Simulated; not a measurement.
# C₃H₂F₆: one molecule under many settings, part 2 of 2

Gaussian basis; the settings change from run to run. Earlier steps stand in the parts before.

## (6) revPBE0/STO-3G

Set apart from the defaults: coordinates scaled by 1.12.

in.yaml reads:

```yaml
crystal:
  periodic: [false, false, false]
  atoms:
    - {symbol: F, position_ang: [-1.927157, 0.111787, -1.874402]}
    - {symbol: C, position_ang: [-1.271814, 0.405794, -0.542061]}
    - {symbol: F, position_ang: [-1.170010, 1.901142, -0.392355]}
    - {symbol: C, position_ang: [0.275288, -0.310435, -0.535653]}
    - {symbol: F, position_ang: [1.172791, 0.368073, -1.561295]}
    - {symbol: C, position_ang: [1.036880, -0.248303, 0.993452]}
    - {symbol: F, position_ang: [2.332743, -0.983391, 0.953861]}
    - {symbol: F, position_ang: [0.155076, -0.914219, 2.009626]}
    - {symbol: F, position_ang: [1.305388, 1.140119, 1.445805]}
    - {symbol: H, position_ang: [-1.981900, -0.039528, 0.352627]}
    - {symbol: H, position_ang: [0.145965, -1.494878, -0.826646]}
basis:
  gaussian: {orbitals: STO-3G}
hamiltonian: {xc: {name: revPBE0}}
```

Started as:

```bash
$ dft run in.yaml --threads 2 --pin off --events-out ev --progress --plain --max-ram 22528MiB --backend cpu
```

What it wrote (excerpt; [...] marks lines left out):

```text
Functional definition: revPBE0
  name "revPBE0"
  cite "Zhang & Yang, Phys. Rev. Lett. 80, 890 (1998) doi:10.1103/PhysRevLett.80.890"
  cite "Adamo & Barone, J. Chem. Phys. 110, 6158 (1999) doi:10.1063/1.478522"
  cite "Perdew, Burke & Ernzerhof, Phys. Rev. Lett. 77, 3865 (1996) doi:10.1103/PhysRevLett.77.3865"
[...]
678 factors; integrals over basis functions are off by at most 3.9e-5 eV
[...]
mean field -19162.05143812 eV, -704.1924018461 hartree, gradient 1.1e-5 eV, S^2 0.000000; 0 other end points of the search recorded, 0 dependent functions left out
reference -19162.05145124 eV, -704.1924023282 hartree; 37, 37 occupied and 10, 10 virtual orbitals, 678 factors
Total energy: -19162.05145124 eV, -704.1924023282 hartree
```

Wall time 1.5 s (2 threads of AMD EPYC 7R13, shared host).

## (7) LC-wPBE/cc-pVTZ-DK

This run has multiplicity 3.

in.yaml reads:

```yaml
crystal:
  periodic: [false, false, false]
  atoms:
    - {symbol: F, position_ang: [-1.720676, 0.099810, -1.673573]}
    - {symbol: C, position_ang: [-1.135549, 0.362316, -0.483983]}
    - {symbol: F, position_ang: [-1.044652, 1.697448, -0.350317]}
    - {symbol: C, position_ang: [0.245792, -0.277174, -0.478261]}
    - {symbol: F, position_ang: [1.047135, 0.328636, -1.394014]}
    - {symbol: C, position_ang: [0.925786, -0.221699, 0.887011]}
    - {symbol: F, position_ang: [2.082806, -0.878028, 0.851662]}
    - {symbol: F, position_ang: [0.138461, -0.816267, 1.794309]}
    - {symbol: F, position_ang: [1.165525, 1.017964, 1.290897]}
    - {symbol: H, position_ang: [-1.769554, -0.035293, 0.314846]}
    - {symbol: H, position_ang: [0.130326, -1.334713, -0.738077]}
basis:
  gaussian: {orbitals: cc-pVTZ-DK}
magnetization: {spin_polarized: true, initial_magnetization: 2}
hamiltonian: {xc: {name: LC-wPBE}}
```

Started as:

```bash
$ dft run in.yaml --threads 2 --pin off --events-out ev --progress --plain --max-ram 22528MiB --backend cuda --devices 0, --max-vram 18GiB
```

What it wrote (excerpt; [...] marks lines left out):

```text
Functional definition: LC-wPBE
  name "LC-wPBE"
  cite "Vydrov & Scuseria, J. Chem. Phys. 125, 234109 (2006) doi:10.1063/1.2409292"
  cite "Heyd & Scuseria, J. Chem. Phys. 120, 7274 (2004) doi:10.1063/1.1668634"
  cite "Ernzerhof & Perdew, J. Chem. Phys. 109, 3313 (1998) doi:10.1063/1.476928"
  cite "Perdew, Burke & Ernzerhof, Phys. Rev. Lett. 77, 3865 (1996) doi:10.1103/PhysRevLett.77.3865"
  parent pbe
[...]
1491 factors; their error is unknown
406 factors; integrals over basis functions are off by at most 1.3e-5 eV
[...]
mean field -19447.72707396 eV, -714.6907878253 hartree, gradient 1.4e-5 eV, S^2 2.005399; 6 other end points of the search recorded, 0 dependent functions left out
reference -19447.72707397 eV, -714.6907878256 hartree; 38, 36 occupied and 260, 262 virtual orbitals, 1491 factors
Total energy: -19447.72707397 eV, -714.6907878256 hartree
Relativity: scalar
```

Run time: 8.5 s. Hardware: 1 × H100 (card shared with other runs) with 2 threads of AMD EPYC 7R13, shared host; peak host memory 0.95 GiB.

⟨S²⟩ 2.005.

## (8) RPA/def2-mTZVP

Set apart from the defaults: multiplicity 3, relativity set to none.

Changes to in.yaml since step 7:

```diff
@@ -15,4 +15,5 @@
 basis:
-  gaussian: {orbitals: cc-pVTZ-DK}
+  gaussian: {orbitals: def2-mTZVP}
 magnetization: {spin_polarized: true, initial_magnetization: 2}
-hamiltonian: {xc: {name: LC-wPBE}}
+hamiltonian: {xc: {name: PBE}, pseudopotentials: {relativity: none}}
+correlation: {method: rpa}
```

Started as:

```bash
$ dft run in.yaml --threads 2 --pin off --events-out ev --progress --plain --max-ram 22528MiB --backend cpu
```

What it wrote (excerpt; [...] marks lines left out):

```text
Functional definition: PBE
  name "PBE"
  cite "Perdew, Burke & Ernzerhof, Phys. Rev. Lett. 77, 3865 (1996) doi:10.1103/PhysRevLett.77.3865"
  parent pbe
[...]
1480 factors; integrals over basis functions are off by at most 1.3e-3 eV
[...]
mean field -19425.50275498 eV, -713.8740591669 hartree, gradient 5.6e-6 eV, S^2 2.001169; 8 other end points of the search recorded, 0 dependent functions left out
9 core orbitals not correlated: weight in the atoms' cores, before any rotation towards them, 1.000 or more for the frozen orbitals, at most 0.000 for the correlated occupied ones
reference -19351.01519322 eV, -711.1366917615 hartree; 29, 27 occupied and 139, 141 virtual orbitals, 1480 factors
Total energy: -19415.65810872 eV, -713.5122750896 hartree
```

It took 30 s on 2 threads of AMD EPYC 7R13, shared host; peak memory 0.64 GiB.

⟨S²⟩ 2.001.

## (9) B97/def2-TZVPP

This run has charge -1, multiplicity 2.

Changes to in.yaml since step 8:

```diff
@@ -15,5 +15,6 @@
 basis:
-  gaussian: {orbitals: def2-mTZVP}
-magnetization: {spin_polarized: true, initial_magnetization: 2}
-hamiltonian: {xc: {name: PBE}, pseudopotentials: {relativity: none}}
-correlation: {method: rpa}
+  gaussian: {orbitals: def2-TZVPP}
+total_charge: -1
+magnetization: {spin_polarized: true, initial_magnetization: 1}
+hamiltonian: {xc: {name: B97}}
+output: {forces: true}
```

Started as:

```bash
$ dft run in.yaml --threads 2 --pin off --events-out ev --progress --plain --max-ram 22528MiB --backend cuda --devices 0, --max-vram 18GiB
```

What it wrote (excerpt; [...] marks lines left out):

```text
Functional definition: B97
  name "B97"
  cite "Becke, J. Chem. Phys. 107, 8554 (1997) doi:10.1063/1.475007"
[...]
      + integral(e_c_pw_opposite_spin*poly(b97_u_opposite, cos0, cos1, cos2))
1594 factors; their error is unknown
[...]
mean field -19444.04706973 eV, -714.5555501642 hartree, gradient 3.9e-5 eV, S^2 0.750666; 6 other end points of the search recorded, 0 dependent functions left out
[...]
reference -19444.04710440 eV, -714.5555514381 hartree; 38, 37 occupied and 269, 270 virtual orbitals, 1594 factors
Total energy: -19444.04710440 eV, -714.5555514381 hartree
Atom 0 at    -1.720676     0.099810    -1.673573 Å, force    -0.711889    -0.185859    -0.676905 eV/Å
Atom 1 at    -1.135549     0.362316    -0.483983 Å, force     2.448246    -1.646219    -0.075557 eV/Å
Atom 2 at    -1.044652     1.697448    -0.350317 Å, force    -0.504901     1.702432     0.439970 eV/Å
Atom 3 at     0.245792    -0.277174    -0.478261 Å, force    -2.258110     0.851065     2.417000 eV/Å
Atom 4 at     1.047135     0.328636    -1.394014 Å, force     1.986019     0.416947    -2.015416 eV/Å
Atom 5 at     0.925786    -0.221699     0.887011 Å, force    -1.249961    -0.201291    -2.426173 eV/Å
Atom 6 at     2.082806    -0.878028     0.851662 Å, force     0.887141    -0.539773     0.341361 eV/Å
Atom 7 at     0.138461    -0.816267     1.794309 Å, force    -0.174249    -0.322550     0.970583 eV/Å
Atom 8 at     1.165525     1.017964     1.290897 Å, force     0.478921     1.371128     1.206922 eV/Å
Atom 9 at    -1.769554    -0.035293     0.314846 Å, force    -0.899797    -0.151695     0.574726 eV/Å
Atom 10 at     0.130326    -1.334713    -0.738077 Å, force    -0.001419    -1.294184    -0.756511 eV/Å
Dipole moment:     0.362480     0.282270     0.501431 e Å
```

Wall time 8.6 s (1 × H100 (card shared with other runs) with 2 threads of AMD EPYC 7R13, shared host); peak host memory 1.1 GiB.

Largest force 3.415 eV/Å, ⟨S²⟩ 0.751.

## (10) wB97X-V/6-31++G**

This run has charge +1, multiplicity 2.

Changes to in.yaml since step 9:

```diff
@@ -15,6 +15,6 @@
 basis:
-  gaussian: {orbitals: def2-TZVPP}
-total_charge: -1
+  gaussian: {orbitals: "6-31++G**"}
+total_charge: 1
 magnetization: {spin_polarized: true, initial_magnetization: 1}
-hamiltonian: {xc: {name: B97}}
+hamiltonian: {xc: {name: wB97X-V}}
 output: {forces: true}
```

Started as:

```bash
$ dft run in.yaml --threads 2 --pin off --events-out ev --progress --plain --max-ram 22528MiB --backend cpu
```

What it wrote (excerpt; [...] marks lines left out):

```text
Functional definition: wB97X-V
  name "wB97X-V"
  cite "Mardirossian & Head-Gordon, Phys. Chem. Chem. Phys. 16, 9904 (2014) doi:10.1039/C3CP54374A"
  cite "Becke, J. Chem. Phys. 107, 8554 (1997) doi:10.1063/1.475007"
  cite "Vydrov & Van Voorhis, J. Chem. Phys. 133, 244103 (2010) doi:10.1063/1.3521275"
[...]
      + integral(e_c_pw_opposite_spin*poly(b97_u_opposite, cos0, cos1)) + vv10(b, c)
1614 factors; their error is unknown
394 factors; integrals over basis functions are off by at most 8.2e-6 eV
[...]
mean field -19426.55189563 eV, -713.9126143745 hartree, gradient 3.4e-5 eV, S^2 0.753703; 2 other end points of the search recorded, 0 dependent functions left out
[...]
reference -19426.55189229 eV, -713.9126142517 hartree; 37, 36 occupied and 146, 147 virtual orbitals, 1614 factors
Total energy: -19426.55189229 eV, -713.9126142517 hartree
[...]
Atom 1 at    -1.135549     0.362316    -0.483983 Å, force    -3.534833     3.833935    -2.151284 eV/Å
Atom 2 at    -1.044652     1.697448    -0.350317 Å, force     0.212561    -1.391045     0.138392 eV/Å
Atom 3 at     0.245792    -0.277174    -0.478261 Å, force     3.912184    -1.882772    -1.823434 eV/Å
Atom 4 at     1.047135     0.328636    -1.394014 Å, force    -1.132868    -0.369433     0.813278 eV/Å
Atom 5 at     0.925786    -0.221699     0.887011 Å, force     1.063976     0.728368     3.016036 eV/Å
Atom 6 at     2.082806    -0.878028     0.851662 Å, force    -0.453104    -0.087273    -0.821543 eV/Å
Atom 7 at     0.138461    -0.816267     1.794309 Å, force    -0.430382    -0.071369    -0.505479 eV/Å
Atom 8 at     1.165525     1.017964     1.290897 Å, force    -0.244713     0.208831    -0.432833 eV/Å
Atom 9 at    -1.769554    -0.035293     0.314846 Å, force     0.015539    -0.740428     0.882354 eV/Å
Atom 10 at     0.130326    -1.334713    -0.738077 Å, force    -0.345263    -0.128869    -0.334432 eV/Å
Dipole moment:    -0.710762    -0.369629    -0.294326 e Å
```

Wall time 69 s (2 threads of AMD EPYC 7R13, shared host); peak memory 1.6 GiB.

Largest force 5.641 eV/Å, ⟨S²⟩ 0.754.

## (11) All runs side by side

```csv
level,charge,multiplicity,geometry,functions,energy (eV),time
HSE06/cc-pVTZ,0,1,relaxed,298,-19432.469,2.7 s
B2GP-PLYP/6-31G,1,2,shaken,85,-19382.784,15 s
RPA/def2-mTZVPP,-1,2,shaken,211,-19423.460,31 s
rPW86-PBE/6-31G,0,1,"shaken, point charge",85,-19461.385,3.2 s
revPBE0/STO-3G,0,1,scaled,47,-19162.051,1.5 s
LC-wPBE/cc-pVTZ-DK,0,3,relaxed,298,-19447.727,8.5 s
RPA/def2-mTZVP,0,3,relaxed,177,-19415.658,30 s
B97/def2-TZVPP,-1,2,relaxed,307,-19444.047,8.6 s
wB97X-V/6-31++G**,1,2,relaxed,183,-19426.552,69 s
```

## (12) Summary of results

The summary covers parts 1 to 2.

| quantity | value |
| --- | --- |
| runs | 9 |
| quickest | revPBE0/STO-3G, 1.5 s |
| slowest | wB97X-V/6-31++G**, 69 s |

What this shows: The runs differ in state or geometry as well as level, so their energies can't be set against each other. Run time spans a factor of 46, from revPBE0/STO-3G to wB97X-V/6-31++G**. The jobs differ in tasks and options as well as level. At the PBE0-D4/def2-TZVP geometry and in the same state, runs without warnings or point charges leave forces up to 0.03 eV/Å (HSE06/cc-pVTZ).
